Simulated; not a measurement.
# Hf: a two-dimensional strain map, part 2 of 2

This session takes Hf and sets out to strain the cell in the xy plane and along z independently.

DFT r2SCAN, scalar-relativistic, plane waves, PAW. Earlier steps stand in the parts before.

**14. p = -0.015, q = -0.030**

The input, input.yaml:

```yaml
crystal:
  lattice:
    - [-1.777925, 1.777925, 1.75085]
    - [1.777925, -1.777925, 1.75085]
    - [1.777925, 1.777925, -1.75085]
  atoms:
    - { symbol: Hf, position: [0.0, 0.0, 0.0] }
basis:
  ecutwfc: 500
kpoints:
  mp_grid: { grid: [18, 18, 18] }
hamiltonian:
  xc: r2scan
scf:
  occupations: { method: gaussian, width: 0.15 }
output:
  forces: true
  stress: true
  eigenvalues: true
```

The run is started by

```
> dft run input.yaml --threads 1 --pin off --max-ram 2560MiB --backend cpu --events-out ev --progress --plain --runs-dir out
```

The program printed (excerpt; [...] marks lines left out):

```text
[...]
SCF converged after 7 iterations
Free energy (F): -15732.864330 eV
[...]
E sigma→0 (E₀):  -15732.854218 eV
Entropy (-TS):   -0.020224 eV (-20.224 meV/atom)
Fermi energy:    19.696308 eV
[...]
--- Forces (eV/Å), atoms counted from 1 ---
  atom   1  Hf     0.00000000    -0.00000000     0.00000000
[...]
--- Stress (GPa, compression-positive) ---
        0.443856       0.000000       0.000000
        0.000000       0.443856       0.000000
        0.000000       0.000000      -0.369128
  P = ⅓ Tr σ = 0.1729 GPa (1.729 kbar)
--- Band table (eV; the first three rows and the last of 480) ---
  k-point 0: bands = ["-43.5991", "-11.1918", "-11.1918", "-11.1899", "7.9775", "7.9775", "7.9791", "8.0580", "8.0580", "8.0611", "8.0878", "12.2754", "21.3216", "21.5112", "21.5112", "24.1774", "24.4347"]
[...]
```

Run time: 24 s. Hardware: 1 thread of Arm Neoverse V1, shared host; peak memory 0.52 GiB.

**15. p = -0.015, q = 0.000**

The input, input.yaml:

```yaml
crystal:
  lattice:
    - [-1.777925, 1.777925, 1.805]
    - [1.777925, -1.777925, 1.805]
    - [1.777925, 1.777925, -1.805]
  atoms:
    - { symbol: Hf, position: [0.0, 0.0, 0.0] }
basis:
  ecutwfc: 500
kpoints:
  mp_grid: { grid: [18, 18, 18] }
hamiltonian:
  xc: r2scan
scf:
  occupations: { method: gaussian, width: 0.15 }
output:
  forces: true
  stress: true
  eigenvalues: true
  write_density: true
  write_potential: true
  elf: true
  volumetric_format: npy
```

The run is started by

```
> dft run input.yaml --threads 1 --pin off --max-ram 2560MiB --backend cpu --events-out ev --progress --plain --runs-dir out
```

The program printed (excerpt; [...] marks lines left out):

```text
Warning: RAYON_NUM_THREADS=1 ignored (pool sized by the plan → 1); use --threads N
[...]
Pseudopotentials: kind: paw
Pseudopotential: Hf, paw, valence charge 26, recommended cutoff 500 eV (meta_gga), Hf.paw
Functional definition: r2SCAN
[...]
Crystal: 1 atoms, lattice volume = 22.823 Å³
Basis set: ecut = 500 eV, 603 PW (Γ), exchange–correlation on 96×96×96 points (64 copies of the dense FFT grid, shifted against one another)
Bands: 17, of which v1, the nominal top of the filled ones, is band 13 counted from 1 (12 counted from 0)
Symmetry: 16 space group operations
Space group: I4/mmm (ITA 139), of the structure as read, at distance tolerance 2.8e-5 Å
k-points: 480 of 5832
[...]
SCF iter   1: F=—  HF=-15732.855322 eV  |F-HF|=—  |Δ(HF+E_count)|=         —  Δρ=6.75e-3  dr2=5.66e-3  dr2_τ=1.63e-2  ethr=1.77e-3  ⟨swp⟩=4.2  Hψ=33698  notcnv=0
[...]
SCF iter   7: F=-15732.858575 eV  HF=-15732.858575 eV  |F-HF|=3.20e-9  |Δ(HF+E_count)|=   9.00e-8  Δρ=6.73e-6  dr2=7.71e-9  dr2_τ=5.57e-10  ethr=5.79e-11  ⟨swp⟩=8.8  Hψ=53146  notcnv=0
[...]
SCF converged after 7 iterations
Free energy (F): -15732.858575 eV
[...]
E sigma→0 (E₀):  -15732.847798 eV
Entropy (-TS):   -0.021555 eV (-21.555 meV/atom)
Fermi energy:    19.042988 eV
[...]
--- Forces (eV/Å), atoms counted from 1 ---
  atom   1  Hf     0.00000000     0.00000000     0.00000000
[...]
--- Stress (GPa, compression-positive) ---
       -3.032955       0.000000       0.000000
       -0.000000      -3.032955       0.000000
        0.000000      -0.000000      -2.229526
  P = ⅓ Tr σ = -2.7651 GPa (-27.651 kbar)
--- Band table (eV; the first three rows and the last of 480) ---
  k-point 0: bands = ["-44.3458", "-11.9648", "-11.9635", "-11.9635", "7.2275", "7.2287", "7.2287", "7.3001", "7.3030", "7.3030", "7.3281", "11.7167", "20.7076", "20.7076", "20.8851", "23.4190", "23.6580"]
[...]
```

Run time: 35 s. Hardware: 1 thread of Arm Neoverse V1, shared host; peak memory 0.51 GiB.

Axes a, b and c in the maps are those of this run's conventional cell (a, b, c = 3.556, 3.556, 3.610 Å).

Density in a lattice plane of the grid's cell (edges 3.56 and 3.61 Å, at 0.000 of the third edge), which holds Hf.

Ten even steps from '0' (0.17 e/Å³) to '9' (35.53 e/Å³):
```
875310000000000000001357
543210000000000000001234
221100000000000000000112
110000000000000000000001
000000000000000000000000
000000000000000000000000
000000000000000000000000
000000000000000000000000
000000000000000000000000
000000000000000000000000
000000000000000000000000
000000000000000000000000
000000000000000000000000
000000000000000000000000
000000000000000000000000
110000000000000000000001
221100000000000000000112
543210000000000000001234
875310000000000000001357
986421000000000000012468
```
Columns run along the first of these edges and rows up along the second, over one cell in 24 and 20 even steps from the bottom left corner. Atoms in the plane (fractional): Hf at (0.00, 0.00).

ELF in the same plane.

Ten even steps from '0' (0.13) to '9' (0.84):
```
999996310024542001369999
999985200134543100258999
998763100245654200136789
776531001356665310013567
332210013456665431001223
000000134566666543100000
000012345666666654321000
122334556655555665543322
444556666555555566665544
555666666555555566666655
444556666555555566665544
122334556655555665543322
000012345666666654321000
000000134566666543100000
332210013456665431001223
776531001356665310013567
998763100245654200136789
999985200134543100258999
999996310024542001369999
899997410024542001479999
```
Columns run along the first of these edges and rows up along the second, over one cell in 24 and 20 even steps from the bottom left corner. Atoms in the plane (fractional): Hf at (0.00, 0.00).

Both are smooth fields of the valence electrons: close to the nuclei they are not physical.

Outside the cores ELF peaks at 0.62 between the atoms, 2.0 Å from Hf.

**16. p = -0.015, q = 0.030**

The input, input.yaml:

```yaml
crystal:
  lattice:
    - [-1.777925, 1.777925, 1.85915]
    - [1.777925, -1.777925, 1.85915]
    - [1.777925, 1.777925, -1.85915]
  atoms:
    - { symbol: Hf, position: [0.0, 0.0, 0.0] }
basis:
  ecutwfc: 500
kpoints:
  mp_grid: { grid: [18, 18, 18] }
hamiltonian:
  xc: r2scan
scf:
  occupations: { method: gaussian, width: 0.15 }
output:
  forces: true
  stress: true
  eigenvalues: true
```

The run is started by

```
> dft run input.yaml --threads 1 --pin off --max-ram 2560MiB --backend cpu --events-out ev --progress --plain --runs-dir out
```

The program printed (excerpt; [...] marks lines left out):

```text
Warning: RAYON_NUM_THREADS=1 ignored (pool sized by the plan → 1); use --threads N
[...]
Pseudopotentials: kind: paw
Pseudopotential: Hf, paw, valence charge 26, recommended cutoff 500 eV (meta_gga), Hf.paw
Functional definition: r2SCAN
[...]
Crystal: 1 atoms, lattice volume = 23.507 Å³
Basis set: ecut = 500 eV, 611 PW (Γ), exchange–correlation on 96×96×96 points (64 copies of the dense FFT grid, shifted against one another)
Bands: 17, of which v1, the nominal top of the filled ones, is band 13 counted from 1 (12 counted from 0)
Symmetry: 16 space group operations
Space group: I4/mmm (ITA 139), of the structure as read, at distance tolerance 2.9e-5 Å
k-points: 480 of 5832
[...]
SCF iter   1: F=—  HF=-15732.844243 eV  |F-HF|=—  |Δ(HF+E_count)|=         —  Δρ=7.20e-3  dr2=6.41e-3  dr2_τ=1.73e-2  ethr=1.77e-3  ⟨swp⟩=4.2  Hψ=33462  notcnv=0
[...]
SCF iter   7: F=-15732.846273 eV  HF=-15732.846273 eV  |F-HF|=1.98e-9  |Δ(HF+E_count)|=   5.49e-8  Δρ=4.30e-6  dr2=2.87e-9  dr2_τ=2.78e-10  ethr=1.92e-10  ⟨swp⟩=4.7  Hψ=28934  notcnv=0
[...]
SCF converged after 7 iterations
Free energy (F): -15732.846273 eV
[...]
E sigma→0 (E₀):  -15732.834599 eV
Entropy (-TS):   -0.023349 eV (-23.349 meV/atom)
Fermi energy:    18.435121 eV
[...]
--- Forces (eV/Å), atoms counted from 1 ---
  atom   1  Hf     0.00000000     0.00000000     0.00000000
[...]
--- Stress (GPa, compression-positive) ---
       -6.108623       0.000000       0.000000
        0.000000      -6.108623       0.000000
        0.000000       0.000000      -3.460070
  P = ⅓ Tr σ = -5.2258 GPa (-52.258 kbar)
--- Band table (eV; the first three rows and the last of 480) ---
  k-point 0: bands = ["-45.0617", "-12.7027", "-12.7009", "-12.7009", "6.5089", "6.5116", "6.5116", "6.5725", "6.5805", "6.5805", "6.6011", "11.1931", "19.9674", "19.9674", "20.4668", "22.4594", "23.1239"]
[...]
```

It took 27 s on 1 thread of Arm Neoverse V1, shared host; peak memory 0.53 GiB.

**17. At p = 0.000, q = -0.015**

Changes to input.yaml since step 16:

```diff
@@ -2,5 +2,5 @@
   lattice:
-    - [-1.777925, 1.777925, 1.85915]
-    - [1.777925, -1.777925, 1.85915]
-    - [1.777925, 1.777925, -1.85915]
+    - [-1.805, 1.805, 1.777925]
+    - [1.805, -1.805, 1.777925]
+    - [1.805, 1.805, -1.777925]
   atoms:
```

The run is started by

```
> dft run input.yaml --threads 1 --pin off --max-ram 2560MiB --backend cpu --events-out ev --progress --plain --runs-dir out
```

The program printed (excerpt; [...] marks lines left out):

```text
[...]
SCF converged after 7 iterations
Free energy (F): -15732.851163 eV
[...]
E sigma→0 (E₀):  -15732.840115 eV
Entropy (-TS):   -0.022097 eV (-22.097 meV/atom)
Fermi energy:    18.725750 eV
[...]
--- Forces (eV/Å), atoms counted from 1 ---
  atom   1  Hf     0.00000000    -0.00000000     0.00000000
[...]
--- Stress (GPa, compression-positive) ---
       -3.786182      -0.000000      -0.000000
       -0.000000      -3.786182       0.000000
        0.000000       0.000000      -4.765808
  P = ⅓ Tr σ = -4.1127 GPa (-41.127 kbar)
--- Band table (eV; the first three rows and the last of 480) ---
  k-point 0: bands = ["-44.7116", "-12.3419", "-12.3419", "-12.3407", "6.8609", "6.8609", "6.8620", "6.9308", "6.9308", "6.9333", "6.9564", "11.4468", "20.3153", "20.4939", "20.4939", "23.0439", "23.2838"]
[...]
```

It took 27 s on 1 thread of Arm Neoverse V1, shared host; peak memory 0.53 GiB.

**18. p = 0.000, q = 0.015**

Changes to input.yaml since step 17:

```diff
@@ -2,5 +2,5 @@
   lattice:
-    - [-1.805, 1.805, 1.777925]
-    - [1.805, -1.805, 1.777925]
-    - [1.805, 1.805, -1.777925]
+    - [-1.805, 1.805, 1.832075]
+    - [1.805, -1.805, 1.832075]
+    - [1.805, 1.805, -1.832075]
   atoms:
```

The run is started by

```
> dft run input.yaml --threads 1 --pin off --max-ram 2560MiB --backend cpu --events-out ev --progress --plain --runs-dir out
```

The program printed (excerpt; [...] marks lines left out):

```text
Warning: RAYON_NUM_THREADS=1 ignored (pool sized by the plan → 1); use --threads N
[...]
Pseudopotentials: kind: paw
Pseudopotential: Hf, paw, valence charge 26, recommended cutoff 500 eV (meta_gga), Hf.paw
Functional definition: r2SCAN
[...]
Crystal: 1 atoms, lattice volume = 23.876 Å³
Basis set: ecut = 500 eV, 611 PW (Γ), exchange–correlation on 96×96×96 points (64 copies of the dense FFT grid, shifted against one another)
Bands: 17, of which v1, the nominal top of the filled ones, is band 13 counted from 1 (12 counted from 0)
Symmetry: 16 space group operations
Space group: I4/mmm (ITA 139), of the structure as read, at distance tolerance 2.9e-5 Å
k-points: 480 of 5832
[...]
SCF iter   1: F=—  HF=-15732.826523 eV  |F-HF|=—  |Δ(HF+E_count)|=         —  Δρ=7.16e-3  dr2=6.42e-3  dr2_τ=1.77e-2  ethr=1.77e-3  ⟨swp⟩=4.2  Hψ=33462  notcnv=0
[...]
SCF iter   7: F=-15732.827369 eV  HF=-15732.827369 eV  |F-HF|=3.63e-9  |Δ(HF+E_count)|=   1.21e-7  Δρ=8.15e-6  dr2=1.30e-8  dr2_τ=8.01e-10  ethr=2.03e-10  ⟨swp⟩=4.6  Hψ=31600  notcnv=0
[...]
SCF converged after 7 iterations
Free energy (F): -15732.827369 eV
[...]
E sigma→0 (E₀):  -15732.815641 eV
Entropy (-TS):   -0.023455 eV (-23.455 meV/atom)
Fermi energy:    18.108277 eV
[...]
--- Forces (eV/Å), atoms counted from 1 ---
  atom   1  Hf     0.00000000     0.00000000     0.00000000
[...]
--- Stress (GPa, compression-positive) ---
       -6.910137      -0.000000       0.000000
       -0.000000      -6.910137       0.000000
        0.000000      -0.000000      -5.978411
  P = ⅓ Tr σ = -6.5996 GPa (-65.996 kbar)
--- Band table (eV; the first three rows and the last of 480) ---
  k-point 0: bands = ["-45.4276", "-13.0789", "-13.0781", "-13.0781", "6.1427", "6.1435", "6.1435", "6.2057", "6.2081", "6.2081", "6.2297", "10.9249", "19.7299", "19.7299", "19.8972", "22.3212", "22.5440"]
[...]
```

Wall time 26 s (1 thread of Arm Neoverse V1, shared host); peak memory 0.53 GiB.

**19. Point p = 0.015, q = -0.030**

Changes to input.yaml since step 18:

```diff
@@ -2,5 +2,5 @@
   lattice:
-    - [-1.805, 1.805, 1.832075]
-    - [1.805, -1.805, 1.832075]
-    - [1.805, 1.805, -1.832075]
+    - [-1.832075, 1.832075, 1.75085]
+    - [1.832075, -1.832075, 1.75085]
+    - [1.832075, 1.832075, -1.75085]
   atoms:
```

The run is started by

```
> dft run input.yaml --threads 1 --pin off --max-ram 2560MiB --backend cpu --events-out ev --progress --plain --runs-dir out
```

The program printed (excerpt; [...] marks lines left out):

```text
[...]
SCF converged after 7 iterations
Free energy (F): -15732.847328 eV
[...]
E sigma→0 (E₀):  -15732.836088 eV
Entropy (-TS):   -0.022480 eV (-22.480 meV/atom)
Fermi energy:    18.435637 eV
[...]
--- Forces (eV/Å), atoms counted from 1 ---
  atom   1  Hf     0.00000000     0.00000000     0.00000000
[...]
--- Stress (GPa, compression-positive) ---
       -4.258553       0.000000       0.000000
        0.000000      -4.258553       0.000000
        0.000000       0.000000      -7.260440
  P = ⅓ Tr σ = -5.2592 GPa (-52.592 kbar)
--- Band table (eV; the first three rows and the last of 480) ---
  k-point 0: bands = ["-45.0605", "-12.7018", "-12.7018", "-12.6972", "6.5106", "6.5106", "6.5137", "6.5769", "6.5769", "6.5832", "6.6022", "11.1934", "19.7759", "20.3141", "20.3141", "22.4339", "23.1522"]
[...]
```

It took 25 s on 1 thread of Arm Neoverse V1, shared host; peak memory 0.53 GiB.

**20. Point p = 0.015, q = 0.000**

Changes to input.yaml since step 19:

```diff
@@ -2,5 +2,5 @@
   lattice:
-    - [-1.832075, 1.832075, 1.75085]
-    - [1.832075, -1.832075, 1.75085]
-    - [1.832075, 1.832075, -1.75085]
+    - [-1.832075, 1.832075, 1.805]
+    - [1.832075, -1.832075, 1.805]
+    - [1.832075, 1.832075, -1.805]
   atoms:
```

The run is started by

```
> dft run input.yaml --threads 1 --pin off --max-ram 2560MiB --backend cpu --events-out ev --progress --plain --runs-dir out
```

The program printed (excerpt; [...] marks lines left out):

```text
[...]
SCF converged after 7 iterations
Free energy (F): -15732.811375 eV
[...]
E sigma→0 (E₀):  -15732.799410 eV
Entropy (-TS):   -0.023930 eV (-23.930 meV/atom)
Fermi energy:    17.808217 eV
[...]
--- Forces (eV/Å), atoms counted from 1 ---
  atom   1  Hf     0.00000000     0.00000000    -0.00000000
[...]
--- Stress (GPa, compression-positive) ---
       -7.392618       0.000000      -0.000000
        0.000000      -7.392618       0.000000
        0.000000      -0.000000      -8.459634
  P = ⅓ Tr σ = -7.7483 GPa (-77.483 kbar)
--- Band table (eV; the first three rows and the last of 480) ---
  k-point 0: bands = ["-45.7781", "-13.4384", "-13.4384", "-13.4377", "5.7917", "5.7917", "5.7924", "5.8524", "5.8524", "5.8543", "5.8743", "10.6726", "19.3570", "19.5253", "19.5253", "21.9640", "22.1875"]
[...]
```

It took 25 s on 1 thread of Arm Neoverse V1, shared host; peak memory 0.53 GiB.

**21. At p = 0.015, q = 0.030**

Changes to input.yaml since step 20:

```diff
@@ -2,5 +2,5 @@
   lattice:
-    - [-1.832075, 1.832075, 1.805]
-    - [1.832075, -1.832075, 1.805]
-    - [1.832075, 1.832075, -1.805]
+    - [-1.832075, 1.832075, 1.85915]
+    - [1.832075, -1.832075, 1.85915]
+    - [1.832075, 1.832075, -1.85915]
   atoms:
```

The run is started by

```
> dft run input.yaml --threads 1 --pin off --max-ram 2560MiB --backend cpu --events-out ev --progress --plain --runs-dir out
```

The program printed (excerpt; [...] marks lines left out):

```text
[...]
SCF converged after 7 iterations
Free energy (F): -15732.771245 eV
[...]
E sigma→0 (E₀):  -15732.758705 eV
Entropy (-TS):   -0.025081 eV (-25.081 meV/atom)
Fermi energy:    17.224606 eV
[...]
--- Forces (eV/Å), atoms counted from 1 ---
  atom   1  Hf    -0.00000000     0.00000000    -0.00000000
[...]
--- Stress (GPa, compression-positive) ---
      -10.195147      -0.000000      -0.000000
       -0.000000     -10.195147       0.000000
       -0.000000       0.000000      -9.192449
  P = ⅓ Tr σ = -9.8609 GPa (-98.609 kbar)
--- Band table (eV; the first three rows and the last of 480) ---
  k-point 0: bands = ["-46.4642", "-14.1412", "-14.1409", "-14.1409", "5.1042", "5.1046", "5.1046", "5.1589", "5.1607", "5.1607", "5.1793", "10.1844", "18.7988", "18.7988", "18.9565", "21.2749", "21.4826"]
[...]
```

It took 25 s on 1 thread of Arm Neoverse V1, shared host; peak memory 0.54 GiB.

**22. The scan collected**

Energy above the undisturbed cell in meV/atom; points alike by symmetry are filled in, and a dash was not computed:

```csv
p \ q,-0.030,-0.015,0.000,0.015,0.030
-0.030,-16.5,-22.3,-25.9,-27.6,-27.9
-0.015,-24.4,–,-18.6,–,-6.3
0.000,-20.9,-11.2,0.0,12.6,26.3
0.015,-7.4,–,28.6,–,68.7
0.030,16.1,–,65.8,–,119.7
```

Pressure in GPa:

```csv
p \ q,-0.030,-0.015,0.000,0.015,0.030
-0.030,3.4,1.8,0.2,-1.1,-2.4
-0.015,0.2,–,-2.8,–,-5.2
0.000,-2.7,-4.1,-5.4,-6.6,-7.7
0.015,-5.3,–,-7.7,–,-9.9
0.030,-7.6,–,-9.8,–,-11.8
```

**23. Results**

What follows sums up all 2 parts.

```
                         quantity                                      value
                    highest point  119.7 meV/atom at (p, q) = (0.030, 0.030)
lowest point away from the origin          -27.9 meV/atom at (-0.030, 0.030)
```

What this shows: Of the points run, the lowest is (-0.030, 0.030), 27.9 meV/atom below the undisturbed cell, which was taken as given and not relaxed at this level. At |p| = |q| = 0.030, points where p and q have the same sign cost 51.6 meV/atom on average, those of opposite sign -5.9: stretching in the plane is cheaper with a contraction along z. The runs treat Hf without spin-orbit coupling.
